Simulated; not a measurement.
# BaTiO3: scans of the energy surface

The task, for BaTiO3: relax the cell and break the symmetry and see whether a relaxation comes back.

Computed with an electronic-structure code (DFT r2SCAN, scalar-relativistic, plane waves, PAW, unless a step's input says otherwise).

## Step 1: Starting point

Symmetry: Pm-3m, No. 221, cubic system. The conventional cell has a = 4.007 Å, b = 4.007 Å, c = 4.007 Å, α = 90.00°, β = 90.00°, γ = 90.00°. Ba (site symmetry m-3m) has 12 O at 2.83 Å as nearest neighbours. Ti (site symmetry m-3m) is surrounded by 6 O at 2.00 Å. Around O (site symmetry 4/mmm) lie 2 Ti at 2.00 Å and 4 Ba at 2.83 Å.

Coordinates:

```cif
data_structure
_symmetry_space_group_name_H-M 'P 1'
_symmetry_Int_Tables_number 1
_cell_length_a 4.0073
_cell_length_b 4.0073
_cell_length_c 4.0073
_cell_angle_alpha 90.000
_cell_angle_beta 90.000
_cell_angle_gamma 90.000
_cell_volume 64.35
loop_
_atom_site_label
_atom_site_type_symbol
_atom_site_fract_x
_atom_site_fract_y
_atom_site_fract_z
_atom_site_occupancy
Ba1 Ba 0.50000 0.50000 0.50000 1
Ti1 Ti 0.00000 0.00000 0.00000 1
O1 O 0.50000 0.00000 0.00000 1
O2 O 0.00000 0.50000 0.00000 1
O3 O 0.00000 0.00000 0.50000 1
```

The structure comes from the Crystallography Open Database.

## Step 2: Quick check of gap, pressure and forces

Contents of input.yaml:

```yaml
crystal:
  lattice:
    - [4.0073, 0.0, 0.0]
    - [0.0, 4.0073, 0.0]
    - [0.0, 0.0, 4.0073]
  atoms:
    - { symbol: Ba, position: [0.5, 0.5, 0.5] }
    - { symbol: Ti, position: [0.0, 0.0, 0.0], spin: 1.0 }
    - { symbol: O, position: [0.5, 0.0, 0.0] }
    - { symbol: O, position: [0.0, 0.5, 0.0] }
    - { symbol: O, position: [0.0, 0.0, 0.5] }
basis:
  ecutwfc: 500
kpoints:
  mp_grid: { grid: [4, 4, 4] }
hamiltonian:
  xc: r2scan
scf:
  occupations: { method: gaussian, width: 0.1 }
  lower_state_search: "off"
output:
  forces: true
  stress: true
  eigenvalues: true
  populations: true
magnetization:
  spin_polarized: true
```

Launch:

```bash
$ dft run input.yaml --threads 1 --pin off --max-ram 2560MiB --backend cpu --events-out ev --progress --plain --runs-dir out
```

What it wrote (excerpt; [...] marks lines left out):

```text
Warning: RAYON_NUM_THREADS=1 ignored (pool sized by the plan → 1); use --threads N
[...]
Pseudopotentials: kind: paw
Pseudopotential: Ba, paw, valence charge 10, recommended cutoff 500 eV (meta_gga), Ba.paw
Pseudopotential: Ti, paw, valence charge 12, recommended cutoff 500 eV (meta_gga), Ti.paw
Pseudopotential: O, paw, valence charge 6, recommended cutoff 500 eV (meta_gga), O.paw
Functional definition: r2SCAN
[...]
Crystal: 5 atoms, lattice volume = 64.351 Å³
Basis set: ecut = 500 eV, 1647 PW (Γ), exchange–correlation on 120×120×120 points (64 copies of the dense FFT grid, shifted against one another)
Bands: 26, of which v1, the nominal top of the filled ones, is band 20 counted from 1 (19 counted from 0)
Symmetry: 48 space group operations
Space group: Pm-3m (ITA 221), of the structure as read, at distance tolerance 4.0e-5 Å
[...]
WARN: the starting moments were not kept: the SCF closed with an absolute magnetisation of 1.7e-6 μB, where they sum to 1 μB in size (1 site). That is at most 0.1 of that sum. Measured as dr2_m measures the in/out step, that magnetisation stands 4.7e-13 eV from none, at or under the [...]
E sigma→0 (E₀):  -10183.775079 eV
Fermi energy:    11.010882 eV
[...]
--- Forces (eV/Å), atoms counted from 1 ---
  atom   1  Ba     0.00000000    -0.00000000     0.00000000
  atom   2  Ti     0.00000000     0.00000000     0.00000000
  atom   3  O      0.00000000    -0.00000000     0.00000000
  atom   4  O      0.00000000    -0.00000000    -0.00000000
  atom   5  O      0.00000000     0.00000000    -0.00000000
[...]
--- Stress (GPa, compression-positive) ---
       -1.724639      -0.000000       0.000000
        0.000000      -1.724639       0.000000
       -0.000000      -0.000000      -1.724639
  P = ⅓ Tr σ = -1.7246 GPa (-17.246 kbar)
--- Band table (eV; the first three rows and the last of 20) ---
[... band rows left out ...]
[...]
--- Löwdin populations: 5 sites ---
  site symbol       q [e]    m [muB]
     0     Ba      8.2169     0.0000
     1     Ti     10.6772     0.0000
     2      O      6.9214    -0.0000
     3      O      6.9214    -0.0000
     4      O      6.9214    -0.0000
  spilling = 0.008542 (of n_electrons = 40.000000)
```

Wall time 34 s (1 thread of AMD EPYC (Zen 3), shared host); peak memory 0.49 GiB.

Per atom:

```tsv
atom	Löwdin electrons
Ba1	8.22
Ti2	10.68
O3	6.92
O4	6.92
O5	6.92
```

The Löwdin counts miss 0.34 of the 40 electrons, which the atomic orbitals do not span, so they are no charges.

Read-out: pressure -1.7 GPa, largest force 0.00 eV/Å, gap on this mesh 2.13 eV. By this gap the next run takes a mesh of 8×8×8 and a smearing of 0.02 eV.

## Step 3: Full relaxation

Contents of input.yaml:

```yaml
crystal:
  lattice:
    - [4.0073, 0.0, 0.0]
    - [0.0, 4.0073, 0.0]
    - [0.0, 0.0, 4.0073]
  atoms:
    - { symbol: Ba, position: [0.5, 0.5, 0.5] }
    - { symbol: Ti, position: [0.0, 0.0, 0.0] }
    - { symbol: O, position: [0.5, 0.0, 0.0] }
    - { symbol: O, position: [0.0, 0.5, 0.0] }
    - { symbol: O, position: [0.0, 0.0, 0.5] }
basis:
  ecutwfc: 500
kpoints:
  mp_grid: { grid: [8, 8, 8] }
hamiltonian:
  xc: r2scan
scf:
  occupations: { method: gaussian, width: 0.02 }
output:
  forces: true
  stress: true
  eigenvalues: true
relax:
  adjacent_minimum: "off"
  f_tol: 0.005
  max_steps: 80
  cell: { stress_tol: 0.05 }
```

Launch:

```bash
$ dft run input.yaml --threads 1 --pin off --max-ram 2560MiB --backend cpu --events-out ev --progress --plain --runs-dir out
```

What it wrote:

```text
Warning: RAYON_NUM_THREADS=1 ignored (pool sized by the plan → 1); use --threads N
Engine: dft, x86_64-unknown-linux-gnu
[... 5 set-up lines as earlier in the session ...]
  parameter k0 = 0.174
  parameter k1 = 0.065
  parameter a1 = 4.9479
  exchange = r2scan_x(k0 = k0, k1 = k1, a1 = a1)
  correlation = r2scan_c
Crystal: 5 atoms, lattice volume = 64.351 Å³
Basis set: ecut = 500 eV, 1647 PW (Γ), exchange–correlation on 120×120×120 points (64 copies of the dense FFT grid, shifted against one another)
Bands: 25, of which v1, the nominal top of the filled ones, is band 20 counted from 1 (19 counted from 0)
[... 2 set-up lines as earlier in the session ...]
k-points: 35 of 512
Non-local potential: Ba, projectors of the file, l = 0: 3, l = 1: 2, l = 2: 2, l = 3: 2
Non-local potential: Ti, projectors of the file, l = 0: 3, l = 1: 2, l = 2: 3, l = 3: 1
Non-local potential: O, projectors of the file, l = 0: 2, l = 1: 2, l = 2: 1
PAW form: soft (Blöchl's): semilocal exchange-correlation on the pseudo side does not see the compensation charge
PAW frozen core: Ba, regenerated for the run's functional (the file was generated under x = pbe(κ = 0.804, μ = 0.2195149727645171), c = pbe(β = 0.06672455060314922))
PAW frozen core: Ti, regenerated for the run's functional (the file was generated under x = pbe(κ = 0.804, μ = 0.2195149727645171), c = pbe(β = 0.06672455060314922))
PAW frozen core: O, regenerated for the run's functional (the file was generated under x = pbe(κ = 0.804, μ = 0.2195149727645171), c = pbe(β = 0.06672455060314922))
PAW one-centre angular grid: Ba, 302 points (default); XC on 160 Gauss nodes
PAW one-centre angular grid: Ti, 590 points (default); XC on 160 Gauss nodes
PAW one-centre angular grid: O, 302 points (default); XC on 160 Gauss nodes
Initial density: superposition of atomic densities (neutral atoms: chi_scale 0, normalization atom), corrected by the library's trained network
Initial wavefunctions: pseudopotential atomic-orbital guess
Functional: x = r2scan, c = r2scan; τ floored in thin density (d = 2e-4 eV/Å³)
SCF iter   1: F=—  HF=-10183.697087 eV  |F-HF|=—  |Δ(HF+E_count)|=         —  Δρ=2.19e-2  dr2=3.91e-1  dr2_τ=2.38e-1  ethr=1.77e-3  ⟨swp⟩=6.3  Hψ=4461  notcnv=0
preconditioner: auto → Resta (q_TF=auto, 2.520 Å⁻¹)  ε∞=5.1  [insulator: Δε(μ)=2.670 eV  Ē_g=12.877 eV  σ=0.020 eV  W_gap=1.00  n_scr=18 (ndim 8)  ℏωp=26.2 eV  f_vac=0.000  D(μ)=0.00/eV (n_scr^D=0)  ε∞_Penn≈5.1]
SCF iter   2: F=—  HF=-10183.798152 eV  |F-HF|=—  |Δ(HF+E_count)|=   1.01e-1  Δρ=1.14e-2  dr2=5.17e-2  dr2_τ=2.13e-2  ethr=9.78e-4  ⟨swp⟩=3.3  Hψ=1895  notcnv=0  defer=35
SCF iter   3: F=—  HF=-10183.791305 eV  |F-HF|=—  |Δ(HF+E_count)|=   6.85e-3  Δρ=3.68e-3  dr2=5.88e-3  dr2_τ=4.30e-4  ethr=1.29e-4  ⟨swp⟩=2.2  Hψ=1304  notcnv=0  defer=35
SCF iter   4: F=—  HF=-10183.790503 eV  |F-HF|=—  |Δ(HF+E_count)|=   8.03e-4  Δρ=1.53e-3  dr2=1.07e-3  dr2_τ=1.70e-4  ethr=1.47e-5  ⟨swp⟩=2.0  Hψ=1537  notcnv=0  defer=35
SCF iter   5: F=—  HF=-10183.790348 eV  |F-HF|=—  |Δ(HF+E_count)|=   1.55e-4  Δρ=3.30e-4  dr2=5.39e-5  dr2_τ=4.44e-6  ethr=2.68e-6  ⟨swp⟩=2.7  Hψ=1318  notcnv=0  defer=35
SCF iter   6: F=—  HF=-10183.790352 eV  |F-HF|=—  |Δ(HF+E_count)|=   3.51e-6  Δρ=7.92e-5  dr2=4.83e-6  dr2_τ=2.85e-7  ethr=1.35e-7  ⟨swp⟩=2.6  Hψ=1423  notcnv=0  defer=35
SCF iter   7: F=-10183.790351 eV  HF=-10183.790351 eV  |F-HF|=9.99e-9  |Δ(HF+E_count)|=   4.49e-7  Δρ=7.02e-6  dr2=2.38e-8  dr2_τ=7.87e-9  ethr=2.50e-10  ⟨swp⟩=8.1  Hψ=4561  notcnv=0
SCF 1 converged in 7 iterations: F = -10183.790351 eV  dr2 = 2.38e-8
relax step   1: F+E_penalty+E_count = -10183.79035114 eV  Δ(F+E_penalty+E_count) = +0.000e0 eV  max|allowed force component| = 4.044e-29 eV/Å  Δτ_max = 0.0000 Å  P = -1.759 GPa  Ω = 64.351 Å³  (7 SCF iters, dr2 threshold 1.00e-7 eV, accepted)
Crystal: 5 atoms, lattice volume = 63.647 Å³
Basis set: ecut = 500 eV, 1575 PW (Γ), exchange–correlation on 120×120×120 points (64 copies of the dense FFT grid, shifted against one another)
Initial density: handed on by an earlier stage of this run
Initial wavefunctions: those handed on with the density
iter 1 solved again at ethr=2.01e-6 eV; its pass at ethr=3.10e-3 eV (dr2=8.03e-4 eV) is discarded
SCF iter   1: F=—  HF=-10183.790619 eV  |F-HF|=—  |Δ(HF+E_count)|=         —  Δρ=1.17e-3  dr2=7.00e-4  dr2_τ=3.37e-3  ethr=2.01e-6  ⟨swp⟩=2.0  Hψ=4602  notcnv=0
preconditioner: auto → Resta (q_TF=auto, 2.525 Å⁻¹)  ε∞=5.4  [insulator: Δε(μ)=2.191 eV  Ē_g=12.549 eV  σ=0.020 eV  W_gap=1.00  n_scr=18 (ndim 8)  ℏωp=26.3 eV  f_vac=0.000  D(μ)=0.00/eV (n_scr^D=0)  ε∞_Penn≈5.4]
SCF iter   2: F=—  HF=-10183.794102 eV  |F-HF|=—  |Δ(HF+E_count)|=   3.48e-3  Δρ=4.36e-4  dr2=7.98e-5  dr2_τ=2.99e-5  ethr=1.75e-6  ⟨swp⟩=2.0  Hψ=1750  notcnv=0
SCF iter   3: F=—  HF=-10183.794110 eV  |F-HF|=—  |Δ(HF+E_count)|=   8.69e-6  Δρ=2.29e-4  dr2=2.14e-5  dr2_τ=1.89e-6  ethr=2.00e-7  ⟨swp⟩=2.0  Hψ=1394  notcnv=0
SCF iter   4: F=—  HF=-10183.794115 eV  |F-HF|=—  |Δ(HF+E_count)|=   4.37e-6  Δρ=9.51e-5  dr2=3.87e-6  dr2_τ=3.30e-7  ethr=5.36e-8  ⟨swp⟩=1.9  Hψ=1283  notcnv=0
SCF iter   5: F=-10183.794116 eV  HF=-10183.794116 eV  |F-HF|=3.85e-8  |Δ(HF+E_count)|=   1.01e-6  Δρ=2.29e-5  dr2=2.50e-7  dr2_τ=1.42e-8  ethr=1.25e-9  ⟨swp⟩=2.5  Hψ=3282  notcnv=0
SCF 2 converged in 5 iterations: F = -10183.794116 eV  dr2 = 2.50e-7
relax step   2: F+E_penalty+E_count = -10183.79411581 eV  Δ(F+E_penalty+E_count) = -3.765e-3 eV  max|allowed force component| = 2.350e-30 eV/Å  Δτ_max = 0.0000 Å  P = +0.188 GPa  Ω = 63.647 Å³  energy of the carried Pulay correction = +2.696e-4 eV  (5 SCF iters, dr2 threshold 5.00e-7 eV, accepted)
Crystal: 5 atoms, lattice volume = 63.714 Å³
iter 1 solved again at ethr=1.87e-8 eV; its pass at ethr=3.10e-3 eV (dr2=7.50e-6 eV) is discarded
SCF iter   1: F=—  HF=-10183.794096 eV  |F-HF|=—  |Δ(HF+E_count)|=         —  Δρ=1.12e-4  dr2=6.78e-6  dr2_τ=3.12e-5  ethr=1.87e-8  ⟨swp⟩=2.0  Hψ=4499  notcnv=0
preconditioner: auto → Resta (q_TF=auto, 2.525 Å⁻¹)  ε∞=5.4  [insulator: Δε(μ)=2.171 eV  Ē_g=12.526 eV  σ=0.020 eV  W_gap=1.00  n_scr=18 (ndim 8)  ℏωp=26.3 eV  f_vac=0.000  D(μ)=0.00/eV (n_scr^D=0)  ε∞_Penn≈5.4]
SCF iter   2: F=—  HF=-10183.794129 eV  |F-HF|=—  |Δ(HF+E_count)|=   3.21e-5  Δρ=3.79e-5  dr2=6.33e-7  dr2_τ=3.07e-7  ethr=1.70e-8  ⟨swp⟩=2.0  Hψ=1575  notcnv=0
SCF iter   3: F=—  HF=-10183.794129 eV  |F-HF|=—  |Δ(HF+E_count)|=   8.46e-9  Δρ=1.79e-5  dr2=1.19e-7  dr2_τ=1.11e-8  ethr=2.20e-10  ⟨swp⟩=5.0  Hψ=3772  notcnv=0
SCF iter   4: F=-10183.794129 eV  HF=-10183.794129 eV  |F-HF|=8.17e-9  |Δ(HF+E_count)|=   2.07e-8  Δρ=5.84e-6  dr2=1.50e-8  dr2_τ=2.31e-9  ethr=2.20e-10  ⟨swp⟩=5.0  Hψ=3536  notcnv=0
SCF 3 converged in 4 iterations: F = -10183.794129 eV  dr2 = 1.50e-8
relax step   3: F+E_penalty+E_count = -10183.79412854 eV  Δ(F+E_penalty+E_count) = -1.273e-5 eV  max|allowed force component| = 2.380e-30 eV/Å  Δτ_max = 0.0000 Å  P = -0.004 GPa  Ω = 63.714 Å³  energy of the carried Pulay correction = +2.437e-4 eV  (4 SCF iters, dr2 threshold 8.79e-8 eV, accepted)
Initial wavefunctions: pseudopotential atomic-orbital guess (no wavefunctions were taken with the density)
iter 1 solved again at ethr=2.62e-8 eV; its pass at ethr=3.10e-3 eV (dr2=1.05e-5 eV) is discarded
SCF iter   1: F=—  HF=-10183.793862 eV  |F-HF|=—  |Δ(HF+E_count)|=         —  Δρ=2.87e-5  dr2=6.50e-8  dr2_τ=2.46e-7  ethr=2.62e-8  ⟨swp⟩=3.0  Hψ=6706  notcnv=0
preconditioner: auto → Resta (q_TF=auto, 2.525 Å⁻¹)  ε∞=5.4  [insulator: Δε(μ)=2.173 eV  Ē_g=12.528 eV  σ=0.020 eV  W_gap=1.00  n_scr=18 (ndim 8)  ℏωp=26.3 eV  f_vac=0.000  D(μ)=0.00/eV (n_scr^D=0)  ε∞_Penn≈5.4]
SCF iter   2: F=—  HF=-10183.793859 eV  |F-HF|=—  |Δ(HF+E_count)|=   3.20e-6  Δρ=1.48e-5  dr2=1.92e-8  dr2_τ=1.71e-8  ethr=1.63e-10  ⟨swp⟩=2.0  Hψ=1282  notcnv=0
SCF iter   3: F=—  HF=-10183.793859 eV  |F-HF|=—  |Δ(HF+E_count)|=   2.42e-8  Δρ=6.24e-6  dr2=7.47e-9  dr2_τ=3.19e-9  ethr=4.79e-11  ⟨swp⟩=2.3  Hψ=1502  notcnv=0
SCF iter   4: F=—  HF=-10183.793859 eV  |F-HF|=—  |Δ(HF+E_count)|=   3.22e-9  Δρ=3.81e-7  dr2=5.04e-11  dr2_τ=1.59e-11  ethr=1.00e-12  ⟨swp⟩=3.1  Hψ=3937  notcnv=0
SCF iter   5: F=-10183.793859 eV  HF=-10183.793859 eV  |F-HF|=7.28e-12  |Δ(HF+E_count)|=  4.18e-11  Δρ=1.77e-7  dr2=1.15e-11  dr2_τ=1.36e-12  ethr=1.00e-12  ⟨swp⟩=3.9  Hψ=2511  notcnv=0
SCF 4 converged in 5 iterations: F = -10183.793859 eV  dr2 = 1.15e-11
relax step   4: F+E_penalty+E_count = -10183.79385906 eV  Δ(F+E_penalty+E_count) = +2.695e-4 eV  max|allowed force component| = 2.787e-30 eV/Å  Δτ_max = 0.0000 Å  P = +0.000 GPa  Ω = 63.714 Å³  stress off target by 1.50e-4 GPa  SCF on the basis re-selected at this cell (its energy is not comparable with the rows above)  (5 SCF iters)
basis re-selected at this cell: Δ(F+E_penalty+E_count) = +2.695e-4 eV, ΔP = +0.004 GPa vs the last step (what re-selecting the basis moved, of the pressure what is left beyond the Pulay correction that the steps carried, after the strain that the cell walked since its last selection, with what the two solves' SCF thresholds leave and, on support functions, any second-order correction that the steps lacked; it is no measure of the basis error at this ecutwfc). This SCF's stress stands 1.50e-4 GPa from its target on what of the cell is left free (relax.cell.stress_tol is 5.00e-2 GPa) and its largest allowed force component is 2.79e-30 eV/Å (relax.f_tol is 5.00e-3 eV/Å): within both
SCF converged after 5 iterations
Free energy (F): -10183.793859 eV
Harris-Foulkes:  -10183.793859 eV  (|F-HF|=7.28e-12)
Internal energy: -10183.793859 eV  (E = F + TS)
E sigma→0 (E₀):  -10183.793859 eV
Fermi energy:    11.168413 eV
--- Per-component energies (eV) ---
  E_band       = -170.407631
  E_kinetic    = 974.009850
  E_local      = -2083.906434  (includes V_loc(G=0)·N_el)
  E_nonlocal   = 199.329059
  E_hartree    = 814.272416
  E_xc         = -475.516221
  E_vxc        = -604.449525  (∫ρ·V_xc dr)
  E_paw        = -6784.859613  (= ΣΔE_a)
  E_vpaw       = -320.654260  (= ΣTr[D̂ρ^β])
  E_aug_tail   = 0.002994  (compensation charges beyond the density's cutoff)
  E_vtau       = 36.715866  (kinetic-family band-sum trace: ∫τ·v_τ [+ j·A + Jᵃ·Aᵃ] dr)
  E_ewald      = -2826.847046
  E_core_change = -0.278864  (= ΣΔE_core)
  E_smearing   = -0.000000  (= −TS)
  E_closure    = -0.000000  (closes the sum)
  Σ components = -10183.793859   (vs F -10183.793859, Δ=0.00e0)
--- Forces (eV/Å), atoms counted from 1 ---
  atom   1  Ba     0.00000000     0.00000000     0.00000000
  atom   2  Ti    -0.00000000     0.00000000    -0.00000000
  atom   3  O      0.00000000     0.00000000     0.00000000
  atom   4  O      0.00000000     0.00000000    -0.00000000
  atom   5  O      0.00000000     0.00000000     0.00000000
  max |Σ_I F_I| component: 6.05e-30 eV/Å
--- Stress (GPa, compression-positive) ---
        0.000150      -0.000000      -0.000000
       -0.000000       0.000150       0.000000
       -0.000000       0.000000       0.000150
  P = ⅓ Tr σ = 0.0001 GPa (0.001 kbar)
--- Band table (eV; the first three rows and the last of 35) ---
  k-point 0: bands = ["-48.7519", "-23.8955", "-23.8955", "-23.8955", "-15.1977", "-7.7540", "-7.1297", "-7.1297", "0.0223", "0.0223", "0.0223", "7.7606", "7.7606", "7.7606", "8.9303", "8.9303", "8.9303", "9.9742", "9.9742", "9.9742", "12.2550", "12.2550", "12.2550", "14.3756", "14.3756"]
  k-point 1: bands = ["-48.7518", "-23.9040", "-23.8951", "-23.8951", "-15.1780", "-7.7625", "-7.1253", "-7.1132", "0.0477", "0.0477", "0.0828", "7.4946", "7.7197", "7.7197", "8.7707", "8.7707", "8.8070", "9.5838", "9.8598", "9.8598", "12.2724", "12.5573", "12.5573", "14.3767", "14.8233"]
  k-point 2: bands = ["-48.7514", "-23.9246", "-23.8944", "-23.8944", "-15.1297", "-7.8331", "-7.1145", "-7.0151", "0.1108", "0.1108", "0.2277", "6.8583", "7.5826", "7.5826", "8.4858", "8.4858", "8.5347", "8.8910", "9.6378", "9.6378", "12.3152", "13.1872", "13.1872", "14.3787", "15.6498"]
  k-point 34: bands = ["-48.7491", "-23.9475", "-23.9475", "-23.9475", "-14.9023", "-6.8679", "-6.8679", "-6.8679", "-0.7099", "-0.7099", "-0.7099", "5.5426", "6.1303", "6.1303", "7.7253", "7.7253", "7.7253", "10.0818", "10.0818", "10.0818", "14.6690", "14.6690", "14.6690", "17.6313", "17.6313"]
--- Relaxed structure (3 steps of the walk, 3 accepted, 1 SCFs on fresh bases) ---
  F+E_penalty+E_count = -10183.79385906 eV   max|allowed force component| = 2.787e-30 eV/Å   (the final SCF, on the basis selected at the relaxed cell)
  cell:  # Å, volume = 63.7143 Å³
    - [3.994038258167587, -6.4197664812907865e-34, 6.419766481290786e-35]
    - [-6.4197664812907865e-34, 3.994038258167587, -2.5679065925163143e-34]
    - [6.419766481290786e-35, -2.5679065925163143e-34, 3.994038258167587]
  atoms:
    - { symbol: Ba, position: [0.5, 0.5, 0.5] }
    - { symbol: Ti, position: [-8.730997759850788e-35, -5.6070627815546515e-36, 1.6020179375890602e-36] }
    - { symbol: O, position: [0.5, -1.1774831841261995e-34, -2.2428251126211323e-35] }
    - { symbol: O, position: [1.7702298210331045e-34, 0.5, 9.612107625520242e-36] }
    - { symbol: O, position: [-7.209080719146642e-36, 1.2255437222537753e-34, 0.5] }
```

Wall time 83 s (1 thread of AMD EPYC (Zen 3), shared host); peak memory 0.54 GiB.

Relaxation path:

```
step  E - E(step 1) (eV/cell)  largest force component (eV/Å)  pressure (GPa)  volume (Å³)
   1                   0.0000                          0.0000           -1.76        64.35
   2                  -0.0038                          0.0000            0.19        63.65
   3                  -0.0038                          0.0000            0.00        63.71
   4                  -0.0035                          0.0000            0.00        63.71
```

Step 1 is the start. Step 4 repeats the geometry before it on a plane-wave basis chosen anew for that cell, so its energy need not be comparable with the rows above.

|  | before | after | change |
| --- | --- | --- | --- |
| a (Å) | 4.007 | 3.994 | -0.3 % |
| b (Å) | 4.007 | 3.994 | -0.3 % |
| c (Å) | 4.007 | 3.994 | -0.3 % |
| volume (Å³/atom) | 12.87 | 12.74 | -1.0 % |
| shortest distance (Å) | 2.004 | 1.997 | -0.3 % |
| space group (0.01 Å) | Pm-3m | Pm-3m | same |

The run keeps the 48 symmetry operations of the start, so it could not have lowered the symmetry.

(Part 1 of 3 ends here.)
